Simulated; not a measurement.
**Molecular dynamics of Hg$_{16}$F$_{15}$**

Input file:

```yaml
accuracy: low
crystal:
  lattice:
    - [7.4664, 0.0, 0.0]
    - [0.0, 7.4664, 0.0]
    - [0.0, 0.0, 11.118]
  atoms:
    - { symbol: Hg, position: [0.0, 0.0, 0.111] }
    - { symbol: Hg, position: [0.0, 0.0, 0.889] }
    - { symbol: F, position: [0.0, 0.0, 0.323] }
    - { symbol: F, position: [0.0, 0.0, 0.677] }
    - { symbol: Hg, position: [0.5, 0.0, 0.111] }
    - { symbol: Hg, position: [0.5, 0.0, 0.889] }
    - { symbol: F, position: [0.5, 0.0, 0.323] }
    - { symbol: F, position: [0.5, 0.0, 0.677] }
    - { symbol: Hg, position: [0.0, 0.5, 0.111] }
    - { symbol: Hg, position: [0.0, 0.5, 0.889] }
    - { symbol: F, position: [0.0, 0.5, 0.323] }
    - { symbol: F, position: [0.0, 0.5, 0.677] }
    - { symbol: Hg, position: [0.25, 0.25, 0.611] }
    - { symbol: Hg, position: [0.25, 0.25, 0.389] }
    - { symbol: F, position: [0.25, 0.25, 0.823] }
    - { symbol: F, position: [0.25, 0.25, 0.177] }
    - { symbol: Hg, position: [0.5, 0.5, 0.111] }
    - { symbol: Hg, position: [0.5, 0.5, 0.889] }
    - { symbol: F, position: [0.5, 0.5, 0.323] }
    - { symbol: F, position: [0.5, 0.5, 0.677] }
    - { symbol: Hg, position: [0.75, 0.25, 0.611] }
    - { symbol: Hg, position: [0.75, 0.25, 0.389] }
    - { symbol: F, position: [0.75, 0.25, 0.823] }
    - { symbol: F, position: [0.75, 0.25, 0.177] }
    - { symbol: Hg, position: [0.25, 0.75, 0.611] }
    - { symbol: Hg, position: [0.25, 0.75, 0.389] }
    - { symbol: F, position: [0.25, 0.75, 0.823] }
    - { symbol: Hg, position: [0.75, 0.75, 0.611] }
    - { symbol: Hg, position: [0.75, 0.75, 0.389] }
    - { symbol: F, position: [0.75, 0.75, 0.823] }
    - { symbol: F, position: [0.75, 0.75, 0.177] }
basis:
  ecutwfc: 420.0
kpoints:
  mp_grid: { grid: [1, 1, 1] }
hamiltonian:
  xc: lda
scf:
  occupations: { method: fermi_dirac, width: 0.05 }
  lower_state_search: "off"
md:
  timestep: 2
  n_steps: 250
  ensemble: nvt_langevin
  temperature: 700.0
  initial_velocities: maxwell_boltzmann
  seed: 71940
  friction: 0.05
```

Run as:

```bash
$ dft run input.yaml --threads 2 --pin off --max-ram 5120MiB --backend cpu --events-out ev --progress --plain --runs-dir out
```

It starts from an unrelaxed structure (largest force component 2.45 eV/Å).

Output, in part (step lines):

```
md step     0: t =     0.00 fs  T =   677.4 K  F+E_penalty+E_count = -228251.87537925 eV  E_kin = 2.714460 eV  (13 SCF iters)
md step     1: t =     2.00 fs  T =   694.8 K  F+E_penalty+E_count = -228251.94441062 eV  E_kin = 2.784095 eV  (11 SCF iters)
md step     2: t =     4.00 fs  T =   646.0 K  F+E_penalty+E_count = -228252.03232550 eV  E_kin = 2.588576 eV  (11 SCF iters)
md step     3: t =     6.00 fs  T =   587.4 K  F+E_penalty+E_count = -228252.13799472 eV  E_kin = 2.353590 eV  (10 SCF iters)
md step     4: t =     8.00 fs  T =   583.5 K  F+E_penalty+E_count = -228252.25327697 eV  E_kin = 2.338032 eV  (10 SCF iters)
md step     5: t =    10.00 fs  T =   634.0 K  F+E_penalty+E_count = -228252.37318961 eV  E_kin = 2.540610 eV  (9 SCF iters)
md step     6: t =    12.00 fs  T =   710.2 K  F+E_penalty+E_count = -228252.49111338 eV  E_kin = 2.845993 eV  (9 SCF iters)
md step     7: t =    14.00 fs  T =   792.4 K  F+E_penalty+E_count = -228252.60054086 eV  E_kin = 3.175270 eV  (10 SCF iters)
[... lines left out ...]
md step   250: t =   500.00 fs  T =   681.9 K  F+E_penalty+E_count = -228252.49420602 eV  E_kin = 2.732440 eV  (12 SCF iters)
```

The steps, from the saved trajectory:

```tsv
time (fs)	T (K)	potential energy less start (eV)
0.0	677	0.000
16.0	776	-0.825
32.0	819	-1.401
48.0	708	-1.282
64.0	566	-1.208
80.0	755	-1.224
96.0	610	-1.035
112.0	522	-0.736
128.0	601	-0.648
144.0	619	-0.479
160.0	738	-0.411
176.0	667	-0.065
192.0	661	-0.046
208.0	577	-0.505
224.0	736	-0.519
240.0	797	-0.512
256.0	705	-0.581
272.0	688	-0.856
288.0	578	-0.516
304.0	545	-0.915
320.0	706	-1.024
336.0	677	-1.115
352.0	724	-0.940
368.0	640	-0.843
384.0	663	-0.770
400.0	749	-0.670
416.0	794	-0.882
432.0	688	-1.108
448.0	648	-1.005
464.0	809	-0.987
480.0	661	-0.765
496.0	771	-0.628
```

The run went to its last step. A run of 0.5 ps of so small a system gives no equilibrium averages. Limits of this set-up: coarse k mesh, odd electron count without spin, low accuracy level.

Mean squared displacements from the first frame to the last, about the centre of mass: Hg 0.10 Å², F 0.15 Å².

Last frame:

```xyz
31
Lattice="7.4664 0.0000 0.0000 0.0000 7.4664 0.0000 0.0000 0.0000 11.1180" Properties=species:S:1:pos:R:3
Hg -0.161 -0.290 1.058
Hg -0.052 -0.260 9.616
F -0.377 -0.308 3.292
F -0.492 0.114 7.467
Hg 3.619 -0.119 1.312
Hg 3.475 -0.054 9.782
F 4.034 -0.118 3.421
F 3.279 -0.125 7.753
Hg -0.027 4.036 0.993
Hg -0.098 3.663 9.703
F 0.209 3.776 3.027
F 0.034 3.514 7.541
Hg 1.943 2.095 6.945
Hg 1.887 2.152 4.287
F 1.818 1.833 9.199
F 2.136 1.681 2.185
Hg 3.552 3.462 1.231
Hg 3.153 3.724 9.890
F 3.616 3.956 3.390
F 3.404 4.072 7.676
Hg 5.655 1.969 6.600
Hg 5.674 1.582 4.126
F 5.284 1.998 8.708
F 5.453 1.843 1.813
Hg 1.797 5.885 6.747
Hg 1.586 5.804 4.192
F 1.563 5.299 8.900
Hg 5.464 5.197 6.817
Hg 5.767 5.304 4.333
F 5.643 5.417 8.959
F 5.565 5.289 1.851
```

Time of the run: 28 min on 2 threads of Arm Neoverse V1, on a shared host, peak memory 0.74 GiB.
